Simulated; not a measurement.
**GeCP (quartet): wave-function methods side by side, cc-pVDZ**

Aim: climb from Hartree-Fock through coupled cluster and multireference methods for GeCP (quartet) at one geometry and basis, and see what each rung misses.

Program: an electronic-structure code, Gaussian basis. Level of theory: cc-pVDZ, core rule «outside noble gas», up to 20 orbitals frozen. These are calculated values, not measurements.

The runs, in order: UHF; CCSD(T) on ROHF; CCSD(T) on UHF; BCCD(T) on ROHF; CISD as a restricted active space (open shells left free, so some higher excitations enter); CCSDT(Q) on ROHF; CCSDT(Q) on UHF; CASSCF and MRCISD+Q, 11 electrons in 11 orbitals; CASSCF and NEVPT2, 11 electrons in 11 orbitals.

20 further runs of the same task are left out: 11 that didn't finish, 9 set aside as unsound or not needed. Runs told in other sessions of the task aren't counted.

**1. What is computed**

The geometry is a PBE0/def2-TZVP stationary point (not a proven minimum) of the parent state, kept for this charge and spin. No spin-orbit coupling is included. The filled d shell of Ge may be among the frozen orbitals whatever the setting's name suggests.

3 atoms, charge 0, spin multiplicity 4.

Atoms are counted from 1 here; the program's logs count them from 0.

Bond lengths: Ge1–C2 1.858 Å, C2–P3 1.573 Å. Angles: Ge1–C2–P3 180.0°.

In the tables R marks a restricted open-shell determinant and U an unrestricted one; 'valence' is the active space of 11 electrons in 11 orbitals; energies count from the table's Hartree-Fock row.

**2. UHF**

The input, in.yaml:

```yaml
crystal:
  periodic: [false, false, false]
  atoms:
    - {symbol: Ge, position_ang: [0.000000, 0.000000, 1.762900]}
    - {symbol: C, position_ang: [0.000000, 0.000000, -0.094700]}
    - {symbol: P, position_ang: [0.000000, 0.000000, -1.668200]}
basis:
  gaussian: {orbitals: cc-pVDZ}
magnetization: {spin_polarized: true, initial_magnetization: 3}
hamiltonian: {xc: hf}
output: {orbitals: {seedname: orbitals}}
```

Launch:

```
$ dft run in.yaml --threads 1 --pin off --events-out ev --progress --plain --max-ram 2393MiB
```

The log of the run:

```text
Functional definition: HF
  name "HF"
  cite "Fock, Z. Phys. 61, 126 (1930) doi:10.1007/BF01340294"
  parent pbe
  exchange = exact_x
  correlation = 0
654 factors; integrals over basis functions are off by at most 1.2e-3 eV
mean field evaluation 1: about -66767.6946 eV, gradient 1.5e1 eV
mean field evaluation 2: about -66767.7013 eV, gradient 1.5e1 eV
mean field evaluation 4: about -66770.0616 eV, gradient 3.6e0 eV
mean field evaluation 8: about -66771.6720 eV, gradient 9.8e-1 eV
mean field evaluation 16: about -66771.7139 eV, gradient 1.5e-5 eV
mean field evaluation 32: about -66767.1712 eV, gradient 2.9e0 eV
mean field evaluation 64: about -66771.0682 eV, gradient 2.4e0 eV
mean field evaluation 96: about -66767.6947 eV, gradient 1.5e1 eV
mean field -66771.71393723 eV, -2453.8152276998 hartree, gradient 1.5e-5 eV, S^2 4.338808; 4 other end points of the search recorded, 0 dependent functions left out
reference -66771.71393723 eV, -2453.8152276998 hartree; 28, 25 occupied and 31, 34 virtual orbitals, 654 factors
Total energy: -66771.71393723 eV, -2453.8152276998 hartree
```

It took 3.4 s on 1 thread of Arm Neoverse V1, shared host.

From the report: ⟨S²⟩ of the determinant 4.339 (pure quartet: 3.75). The determinant of HF (⟨S²⟩ 4.34) is far from a pure spin state, so its energy mixes those of several spin states; that is harmless only where they are near-degenerate.

**3. CCSD(T) on ROHF**

in.yaml, as its differences from that of step 2:

```diff
@@ -8,4 +8,3 @@
   gaussian: {orbitals: cc-pVDZ}
-magnetization: {spin_polarized: true, initial_magnetization: 3}
-hamiltonian: {xc: hf}
-output: {orbitals: {seedname: orbitals}}
+magnetization: {spin_polarized: false, initial_magnetization: 3}
+correlation: {method: ccsd_t, electrons: outside_noble_gas}
```

The command is unchanged.

The log of the run (excerpt; [...] marks lines left out):

```text
Functional definition: HF
  name "HF"
  cite "Fock, Z. Phys. 61, 126 (1930) doi:10.1007/BF01340294"
  parent pbe
[...]
654 factors; integrals over basis functions are off by at most 1.2e-3 eV
[...]
mean field -66771.10866154 eV, -2453.7929842287 hartree, gradient 4.0e-6 eV, S^2 3.750000; 10 other end points of the search recorded, 0 dependent functions left out
[...]
determinant -66771.10866154 eV, -2453.7929842287 hartree, with singles and doubles -66779.49607689 eV, -2454.1012160577 hartree
determinant -66770.87270492 eV, -2453.7843129829 hartree, with singles and doubles -66779.01241436 eV, -2454.0834417873 hartree
determinant -66769.58745600 eV, -2453.7370809562 hartree, with singles and doubles -66777.35628705 eV, -2454.0225802313 hartree
determinant -66768.65343304 eV, -2453.7027562454 hartree, with singles and doubles -66776.46332370 eV, -2453.9897644333 hartree
[...]
determinant -66767.68179290 eV, -2453.6670491291 hartree, with singles and doubles -66776.19717032 eV, -2453.9799834772 hartree
determinant -66771.10866154 eV, -2453.7929842287 hartree, with singles and doubles -66779.49961833 eV, -2454.1013462031 hartree
determinant -66770.87270492 eV, -2453.7843129829 hartree, with singles and doubles -66779.01269168 eV, -2454.0834519788 hartree
unrestricted determinant -66771.71393723 eV, -2453.8152276998 hartree, S^2 4.3388
20 core orbitals not correlated: weight in the atoms' cores, before any rotation towards them, 0.999 or more for the frozen orbitals, at most 0.001 for the correlated occupied ones
reference -66771.10866154 eV, -2453.7929842287 hartree; 8, 5 occupied and 31, 34 virtual orbitals, 654 factors
second order -7.82477266 eV of doubles, -0.03811420 eV of singles
cycle   1  -8.39096046 eV  change   -3.7e-6 eV  update   2.7e-6
perturbative correction -0.52222294 eV, -0.0191913390 hartree
Total energy: -66780.02184494 eV, -2454.1205376771 hartree
```

Wall time 18 s (1 thread of Arm Neoverse V1, shared host).

From the report: correlation -8.9132 eV; T1 0.048; largest double amplitude 0.08.

**4. CCSD(T) on UHF**

in.yaml, as its differences from that of step 3:

```diff
@@ -8,3 +8,3 @@
   gaussian: {orbitals: cc-pVDZ}
-magnetization: {spin_polarized: false, initial_magnetization: 3}
+magnetization: {spin_polarized: true, initial_magnetization: 3}
 correlation: {method: ccsd_t, electrons: outside_noble_gas}
```

The command is unchanged.

The log of the run (excerpt; [...] marks lines left out):

```text
Functional definition: HF
  name "HF"
  cite "Fock, Z. Phys. 61, 126 (1930) doi:10.1007/BF01340294"
  parent pbe
[...]
654 factors; integrals over basis functions are off by at most 1.2e-3 eV
[...]
mean field -66771.71393723 eV, -2453.8152276998 hartree, gradient 7.6e-6 eV, S^2 4.338808; 6 other end points of the search recorded, 0 dependent functions left out
determinant -66771.71393723 eV, -2453.8152276998 hartree, with singles and doubles -66779.53489252 eV, -2454.1026425055 hartree
determinant -66771.30411642 eV, -2453.8001670630 hartree, with singles and doubles -66779.03050297 eV, -2454.0841065314 hartree
determinant -66771.71393723 eV, -2453.8152276998 hartree, with singles and doubles -66779.54497304 eV, -2454.1030129580 hartree
determinant -66771.30411642 eV, -2453.8001670630 hartree, with singles and doubles -66779.03165176 eV, -2454.0841487488 hartree
20 core orbitals not correlated: weight in the atoms' cores, before any rotation towards them, 0.999 or more for the frozen orbitals, at most 0.000 for the correlated occupied ones
reference -66771.71393723 eV, -2453.8152276998 hartree; 8, 5 occupied and 31, 34 virtual orbitals, 654 factors
second order -6.48725961 eV of doubles, -0.00000000 eV of singles
cycle   1  -7.83103377 eV  change    2.0e-6 eV  update   2.0e-6
perturbative correction -0.45991435 eV, -0.0169015406 hartree
Total energy: -66780.00488535 eV, -2454.1199144234 hartree
```

Run time: 18 s. Hardware: 1 thread of Arm Neoverse V1, shared host.

From the report: ⟨S²⟩ of the determinant 4.339 (pure quartet: 3.75); correlation -8.2909 eV; T1 0.073; largest double amplitude 0.08. 

**5. BCCD(T) on ROHF**

in.yaml, as its differences from that of step 4:

```diff
@@ -8,3 +8,3 @@
   gaussian: {orbitals: cc-pVDZ}
-magnetization: {spin_polarized: true, initial_magnetization: 3}
-correlation: {method: ccsd_t, electrons: outside_noble_gas}
+magnetization: {spin_polarized: false, initial_magnetization: 3}
+correlation: {method: bccd_t, electrons: outside_noble_gas}
```

Launched as before.

The log of the run (excerpt; [...] marks lines left out):

```text
Functional definition: HF
  name "HF"
  cite "Fock, Z. Phys. 61, 126 (1930) doi:10.1007/BF01340294"
  parent pbe
[...]
654 factors; integrals over basis functions are off by at most 1.2e-3 eV
[...]
mean field -66771.10866154 eV, -2453.7929842287 hartree, gradient 4.0e-6 eV, S^2 3.750000; 10 other end points of the search recorded, 0 dependent functions left out
[...]
determinant -66771.10866154 eV, -2453.7929842287 hartree, with singles and doubles -66779.49607689 eV, -2454.1012160577 hartree
determinant -66770.87270492 eV, -2453.7843129829 hartree, with singles and doubles -66779.01241436 eV, -2454.0834417873 hartree
determinant -66769.58745600 eV, -2453.7370809562 hartree, with singles and doubles -66777.35628705 eV, -2454.0225802313 hartree
determinant -66768.65343304 eV, -2453.7027562454 hartree, with singles and doubles -66776.46332370 eV, -2453.9897644333 hartree
[...]
determinant -66767.68179290 eV, -2453.6670491291 hartree, with singles and doubles -66776.19717032 eV, -2453.9799834772 hartree
determinant -66771.10866154 eV, -2453.7929842287 hartree, with singles and doubles -66779.49961833 eV, -2454.1013462031 hartree
determinant -66770.87270492 eV, -2453.7843129829 hartree, with singles and doubles -66779.01269168 eV, -2454.0834519788 hartree
unrestricted determinant -66771.71393723 eV, -2453.8152276998 hartree, S^2 4.3388
20 core orbitals not correlated: weight in the atoms' cores, before any rotation towards them, 0.999 or more for the frozen orbitals, at most 0.001 for the correlated occupied ones
reference -66771.10866154 eV, -2453.7929842287 hartree; 8, 5 occupied and 31, 34 virtual orbitals, 654 factors
second order -7.82477266 eV of doubles, -0.03811420 eV of singles
cycle   1  -8.36297063 eV  change    2.8e-2 eV  update   2.4e-2
[...]
cycle  14  -8.37683091 eV  change    1.8e-6 eV  update   5.4e-6
perturbative correction -0.54888093 eV, -0.0201710020 hartree
Total energy: -66780.03437338 eV, -2454.1209980887 hartree
```

Wall time 19 s (1 thread of Arm Neoverse V1, shared host).

From the report: correlation -8.9257 eV; largest double amplitude 0.07.

**6. CISD as a restricted active space (open shells left free, so some higher excitations enter)**

in.yaml, as its differences from that of step 5:

```diff
@@ -9,2 +9,2 @@
 magnetization: {spin_polarized: false, initial_magnetization: 3}
-correlation: {method: bccd_t, electrons: outside_noble_gas}
+correlation: {active_space: {ras: {orbitals: [5, 3, 31], electrons: 13, max_holes: 2, max_particles: 2}, fixed_orbitals: true}}
```

Same command.

The log of the run:

```text
Functional definition: HF
  name "HF"
  cite "Fock, Z. Phys. 61, 126 (1930) doi:10.1007/BF01340294"
  parent pbe
  exchange = exact_x
  correlation = 0
654 factors; integrals over basis functions are off by at most 1.2e-3 eV
mean field evaluation 1: about -66768.2473 eV, gradient 1.6e1 eV
mean field evaluation 2: about -66768.2536 eV, gradient 1.6e1 eV
mean field evaluation 4: about -66769.8935 eV, gradient 4.6e0 eV
mean field evaluation 8: about -66771.0674 eV, gradient 9.3e-1 eV
mean field evaluation 16: about -66767.1495 eV, gradient 2.2e1 eV
mean field evaluation 32: about -66770.8726 eV, gradient 2.7e-2 eV
mean field evaluation 64: about -66768.2473 eV, gradient 1.6e1 eV
mean field -66771.10866154 eV, -2453.7929842287 hartree, gradient 4.0e-6 eV, S^2 3.750000; 5 other end points of the search recorded, 0 dependent functions left out
reference -66771.10866154 eV, -2453.7929842287 hartree; 28, 25 occupied and 31, 34 virtual orbitals, 654 factors
state -66778.54642417 eV, -2454.0663169638 hartree
Total energy: -66778.54642417 eV, -2454.0663169638 hartree
```

Wall time 24 s (1 thread of Arm Neoverse V1, shared host).

From the report: 80,753 determinants.

(Part 1 of 2 ends here.)
